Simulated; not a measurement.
# HfHO+ (singlet): inputs that go wrong

2 inputs are run for HfHO+ (singlet) as typed; the log has to tell whether the result can be used and what must change.

Program: an electronic-structure code, Gaussian basis. Level of theory: the settings change from run to run. These are calculated values, not measurements.

25 further runs of the same task are left out: 7 for a known fault of the program, 7 that didn't finish, 11 set aside as unsound or not needed.

### Step 1. The system

The geometry is a PBE0/def2-TZVP stationary point (not a proven minimum) of the parent state, kept for this charge and spin. No spin-orbit coupling is included. Elements past krypton take def2 core potentials.

3 atoms, charge 1, spin multiplicity 1.

Atoms are counted from 1 here; the program's logs count them from 0.

Bond lengths: Hf1–O2 1.870 Å, O2–H3 0.953 Å. Angles: Hf1–O2–H3 180.0°.

### Step 2. Attempt 1

Contents of in.yaml:

```yaml
crystal:
  periodic: [false, false, false]
  atoms:
    - {symbol: Hf, position_ang: [0.000000, 0.000000, 1.564473]}
    - {symbol: O, position_ang: [0.000000, 0.000000, -0.305590]}
    - {symbol: H, position_ang: [0.000000, 0.000000, -1.258884]}
basis:
  gaussian: {orbitals: def2-SVP}
total_charge: 1
correlation: {method: sc_nevpt2, electrons: valence, active_space: {window: {electrons: 2, orbitals: 2}, states: [{multiplicity: 1, weights: []}]}}
scf: {lower_state_search: off}
```

Command:

```sh
$ dft run in.yaml --threads 1 --pin off --events-out ev --progress --plain --max-ram 2393MiB
```

The program printed:

```text
Error: set 0 has no weights, but each of its states needs one positive weight
```

Wall time 0.06 s (1 thread of AMD EPYC, shared host).

What is wrong: The run was refused. The list of states asked for (weights, spin or count) can't be met. To mend it, mend what the message names.

### Step 3. Attempt 2

Contents of in.yaml:

```yaml
crystal:
  periodic: [false, false, false]
  atoms:
    - {symbol: Hf, position_ang: [0.000000, 0.000000, 1.564473]}
    - {symbol: O, position_ang: [0.000000, 0.000000, -0.305590]}
    - {symbol: H, position_ang: [0.000000, 0.000000, -1.258884]}
basis:
  gaussian: {orbitals: def2-SVP}
total_charge: 1
correlation: {active_space: {window: {electrons: 16, orbitals: 14}}}
accuracy: high
```

The command is unchanged.

The program printed:

```text
Functional definition: HF
  name "HF"
  cite "Fock, Z. Phys. 61, 126 (1930) doi:10.1007/BF01340294"
  parent pbe
  exchange = exact_x
  correlation = 0
993 factors; integrals over basis functions are off by at most 3.5e-9 eV
mean field evaluation 1: about -3323.8971 eV, gradient 7.8e1 eV
mean field evaluation 2: about -3323.9001 eV, gradient 7.8e1 eV
mean field evaluation 4: about -3336.0356 eV, gradient 6.6e0 eV
mean field evaluation 8: about -3336.2685 eV, gradient 3.8e-1 eV
mean field evaluation 16: about -3336.2722 eV, gradient 8.4e-9 eV
mean field evaluation 32: about -3334.7757 eV, gradient 3.4e0 eV
mean field -3336.27218715 eV, -122.6057414713 hartree, gradient 8.0e-9 eV, S^2 0.000000; 3 other end points of the search recorded, 0 dependent functions left out
reference -3336.27218715 eV, -122.6057414713 hartree; 10, 10 occupied and 41, 41 virtual orbitals, 993 factors
Error: with vectors over 9018009 determinants and the model space of their search the run needs 3.14 GiB of the host's memory, and 2.33 GiB are given
refused for memory
```

Run time: 1.2 s. Hardware: 1 thread of AMD EPYC, shared host.

**Diagnosis.** The program refused it for memory. The method needs more than --max-ram allows. 

### Step 4. How the runs ended

```tsv
attempt	level	ended	cause	time
1	NEVPT2(2,2)/def2-SVP	refused	the list of states asked for (weights, spin or count) can't be met	0.06 s
2	CASSCF(16,14)/def2-SVP	out of memory	the method needs more than --max-ram allows	1.2 s
```

1 refused, 1 out of memory.
